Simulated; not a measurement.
# LaN and its elements: formation energy from the elements, by script

Is LaN stable against its elements? The task is a formation energy from the elements, for LaN and its elements.

All numbers are computed with an electronic-structure code, driven from Python. Level of theory: DFT PBEsol, plane waves, PAW.

**Experimental background.**

From “In situ and real-time monitoring of structure formation during non-reactive sputter deposition of lanthanum and reactive sputter deposition of lanthanum nitride”, 2018, pmc:6068614, for a bulk crystal of La: lattice constant a 3.772 Å.

How close the calculation comes is told below.

## Step 1: The structure

LaN P4/nmm: It takes space group P4/nmm (No. 129, tetragonal). Conventional cell: a = 4.458 Å, b = 4.458 Å, c = 3.756 Å, α = 90.00°, β = 90.00°, γ = 90.00°. Around La (site symmetry 4mm) lie 4 N at 2.44 Å. N (site symmetry -4m2) is surrounded by 4 La at 2.44 Å.

La P6_3/mmc: Symmetry: P6_3/mmc, No. 194, hexagonal system. Conventional cell: a = 3.770 Å, b = 3.770 Å, c = 12.159 Å, α = 90.00°, β = 90.00°, γ = 120.00°. La (site symmetry -3m) is surrounded by 12 La at 3.74 to 3.77 Å. Around La (site symmetry -6m2) lie 12 La at 3.74 to 3.77 Å.

N in a box: It takes space group Pmmm (No. 47, orthorhombic). Conventional cell: a = 9.000 Å, b = 9.500 Å, c = 10.000 Å, α = 90.00°, β = 90.00°, γ = 90.00°. N (site symmetry mm2) has 1 N at 1.11 Å as nearest neighbours.

No structure file is read: the coordinates are typed or built in the script.

## Step 2: Script

run_formation.py

```python
from collections import Counter
import warnings

import dft as az
import numpy as np

GASES = {"N2"}


def ground_state(name, crystal):
    calc = crystal.calculation()
    calc = calc.functional(az.Functional.PBESOL)
    calc = calc.basis(420)
    calc = calc.kpoints(spacing=0.33)
    calc = calc.occupations("cold", width=0.02)
    calc = calc.stress()
    if name in GASES:
        return calc.kpoints(1, 1, 1).relax(force_tolerance=0.02).run(threads=1, pin="off")
    calc = calc.relax(force_tolerance=0.02, cell=True)
    return calc.run(threads=1, pin="off")


def counts(outcome):
    return Counter(site.symbol for site in outcome.lattice.sites)

def formation_energy(outcome, mu):
    n = counts(outcome)
    return (outcome.report["energy_sigma0_ev"] - sum(k * mu[element] for element, k in n.items())) / sum(n.values())


def volume_per_atom(outcome):
    return abs(np.linalg.det(outcome.lattice.cell_ang)) / len(outcome.lattice.sites)

warnings.simplefilter("ignore", az.DeckWarning)

phases = {}
lan = (
    az.Lattice.of([4.458485, 0.0, 0.0], [0.0, 4.458485, 0.0], [0.0, 0.0, 3.756109])
    .atom("La", [0.5, 0.0, 0.26149])
    .atom("La", [0.0, 0.5, 0.73851])
    .atom("N", [0.5, 0.5, 0.0])
    .atom("N", [0.0, 0.0, 0.0])
)
phases["LaN"] = lan
la = (
    az.Lattice.from_parameters(3.77, 3.77, 12.159, alpha=90, beta=90, gamma=120)
    .space_group(194)
    .atom("La", [0.0, 0.0, 0.0])
    .atom("La", [1 / 3, 2 / 3, 0.75])
)
phases["La"] = la
n2 = (
    az.Lattice.from_parameters(9.0, 9.5, 10.0, alpha=90.0, beta=90.0, gamma=90.0)
    .atom("N", [0.5, 0.5, 0.4445])
    .atom("N", [0.5, 0.5, 0.5555])
)
phases["N2"] = n2

done = {name: ground_state(name, crystal) for name, crystal in phases.items()}

references = {"La": "La", "N": "N2"}
mu = {element: done[name].report["energy_sigma0_ev"] / len(done[name].lattice.sites) for element, name in references.items()}

target = done["LaN"]
heat = formation_energy(target, mu)
n = counts(target)
print("cell content:", dict(n), " volume", round(volume_per_atom(target), 3), "A^3/atom")
print("formation energy", round(heat, 4), "eV/atom,", round(heat * sum(n.values()), 4), "eV per cell")
print("bound against the elements" if heat < 0 else "unbound against the elements")
```

## Step 3: The input behind the calls

The engine receives this input (first run):

```yaml
crystal:
  lattice:
    - [4.458485, 0.0, 0.0]
    - [0.0, 4.458485, 0.0]
    - [0.0, 0.0, 3.756109]
  atoms:
    - { symbol: La, position: [0.5, 0.0, 0.26149] }
    - { symbol: La, position: [0.0, 0.5, 0.73851] }
    - { symbol: "N", position: [0.5, 0.5, 0.0] }
    - { symbol: "N", position: [0.0, 0.0, 0.0] }
basis:
  ecutwfc: 420.0
kpoints:
  mp_grid:
    kspacing: 0.33
hamiltonian:
  xc: pbesol
scf:
  occupations:
    method: cold
    width: 0.02
relax:
  f_tol: 0.02
  cell: {}
output:
  stress: true
```

## Step 4: Launch

The run is started by

```sh
$ python run_formation.py
```

The log of the run:

```text
cell content: {<Element.LA: 'La'>: 2, <Element.N: 'N'>: 2}  volume 17.408 A^3/atom
formation energy -1.2846 eV/atom, -5.1384 eV per cell
bound against the elements
```

Wall time 43 s (1 thread of Arm Neoverse V1, shared host); peak memory 0.64 GiB.

## Step 5: What changed from run to run

The engine's inputs for the other runs:

Run 2, against run 1:

```diff
@@ -3,3 +3,7 @@
-    - [4.458485, 0.0, 0.0]
-    - [0.0, 4.458485, 0.0]
-    - [0.0, 0.0, 3.756109]
+    a: 3.77
+    b: 3.77
+    c: 12.159
+    alpha: 90.0
+    beta: 90.0
+    gamma: 120.0
+  space_group: 194
@@ -7,4 +11,2 @@
-    - { symbol: La, position: [0.5, 0.0, 0.26149] }
-    - { symbol: La, position: [0.0, 0.5, 0.73851] }
-    - { symbol: "N", position: [0.5, 0.5, 0.0] }
-    - { symbol: "N", position: [0.0, 0.0, 0.0] }
+    - { symbol: La, position: [0.0, 0.0, 0.0] }
+    - { symbol: La, position: [0.3333333333333333, 0.6666666666666666, 0.75] }
```

Run 3, against run 1:

```diff
@@ -3,3 +3,6 @@
-    - [4.458485, 0.0, 0.0]
-    - [0.0, 4.458485, 0.0]
-    - [0.0, 0.0, 3.756109]
+    a: 9.0
+    b: 9.5
+    c: 10.0
+    alpha: 90.0
+    beta: 90.0
+    gamma: 90.0
@@ -7,4 +10,2 @@
-    - { symbol: La, position: [0.5, 0.0, 0.26149] }
-    - { symbol: La, position: [0.0, 0.5, 0.73851] }
-    - { symbol: "N", position: [0.5, 0.5, 0.0] }
-    - { symbol: "N", position: [0.0, 0.0, 0.0] }
+    - { symbol: "N", position: [0.5, 0.5, 0.4445] }
+    - { symbol: "N", position: [0.5, 0.5, 0.5555] }
@@ -15 +16 @@
-    kspacing: 0.33
+    grid: [1, 1, 1]
@@ -24 +24,0 @@
-  cell: {}
```

## Step 6: The runs side by side

One row for each of the 3 runs:

```tsv
run	system	space group at the end	k spacing	k mesh	energy (eV/atom)	from the elements (meV/atom)	SCF cycles in all	CPU time (s)
1	LaN (4 atoms)	P4/nmm	0.33	not set	-3271.1594	-1284.6	40	17
2	La (4 atoms)	P6_3/mmc	0.33	not set	-6161.2780	0.0	28	19
3	N (2 atoms)	Pmmm	not set	[1, 1, 1]	-378.4716	0.0	13	5.9
```

Energies are extrapolated to zero smearing width, as in the script. Totals carry meaning only in balanced differences at one level of theory.

## Step 7: How the relaxation of run 1 went

The steps of the relaxation:

```
step  energy from step 1 (eV/cell)  largest force component (eV/Å)  pressure (GPa)  volume (Å³)
   1                        0.0000                          0.1513           -4.14        74.66
   2                       -0.0188                          0.2649            5.32        66.56
   3                       -0.0602                          0.0148           -0.35        70.39
   4                       -0.0619                          0.0094           -0.02        69.88
   5                       -0.0566                          0.0092           -0.15        69.88
   6                       -0.0571                          0.0006            0.01        69.63
   7                       -0.0567                          0.0006            0.00        69.63
```

Step 1 is the start. Steps 5, 7 each repeat the geometry before them on a plane-wave basis chosen anew, so the energy can jump there without any move.

|  | before | after | change |
| --- | --- | --- | --- |
| a (Å) | 4.458 | 4.390 | -1.5 % |
| b (Å) | 4.458 | 4.390 | -1.5 % |
| c (Å) | 3.756 | 3.612 | -3.8 % |
| volume (Å³/atom) | 18.67 | 17.41 | -6.7 % |
| shortest distance (Å) | 2.436 | 2.413 | -0.9 % |
| space group (0.01 Å) | P4/nmm | P4/nmm | same |

The run keeps the 16 symmetry operations of the start, so it could not have lowered the symmetry.

## Step 8: How the relaxation of run 2 went

Step by step:

| step | energy from step 1 (eV/cell) | largest force component (eV/Å) | pressure (GPa) | volume (Å³) |
| --- | --- | --- | --- | --- |
| 1 | 0.0000 | 0.0000 | -2.07 | 149.66 |
| 2 | -0.0743 | 0.0000 | -0.64 | 140.97 |
| 3 | -0.0825 | 0.0000 | -0.09 | 137.39 |
| 4 | -0.0827 | 0.0000 | 0.00 | 136.82 |
| 5 | -0.0825 | 0.0000 | 0.00 | 136.82 |

Step 1 is the start. Step 5 repeats the geometry before it on a plane-wave basis chosen anew for that cell, so its energy need not be comparable with the rows above.

|  | before | after | change |
| --- | --- | --- | --- |
| a (Å) | 3.770 | 3.669 | -2.7 % |
| b (Å) | 3.770 | 3.669 | -2.7 % |
| c (Å) | 12.159 | 11.737 | -3.5 % |
| volume (Å³/atom) | 37.42 | 34.20 | -8.6 % |
| shortest distance (Å) | 3.739 | 3.619 | -3.2 % |
| space group (0.01 Å) | P6_3/mmc | P6_3/mmc | same |

Forces and stress were held to the start's 24 operations: a distortion of lower symmetry was not tested.

## Step 9: What came out

| quantity | value |
| --- | --- |
| runs compared | 3 |
| energy of LaN (run 1) from the elements | -1285 meV/atom |

**Reading.** LaN lies 1285 meV/atom below its elements, which says nothing yet of competing compounds. In run 1, over 4 moves the cell shrank by 6.7 % in volume, and the space group stayed P4/nmm. A measured lattice constant a of La is 3.772 Å (quoted in “In situ and real-time monitoring of structure formation during non-reactive sputter deposition of lanthanum and reactive sputter deposition of lanthanum nitride”, 2018, pmc:6068614); the calculated 3.669 Å misses it by -2.7 %. That is the cell relaxed with PBEsol, without thermal expansion or zero-point motion. In run 2, over 3 moves the cell shrank by 8.6 % in volume, and the space group stayed P6_3/mmc. For the metals among these cells the mesh is coarse, so their volumes and pressures are rough. The program warned that this SCF threshold is loose for forces or stresses. The compound is the structure given, not necessarily its lowest; energies are at zero temperature, with no correction for gases. A semilocal functional's error on such energies is often 0.05 to 0.1 eV an atom, and 0.1 to 0.3 eV against gases such as O2 or F2.
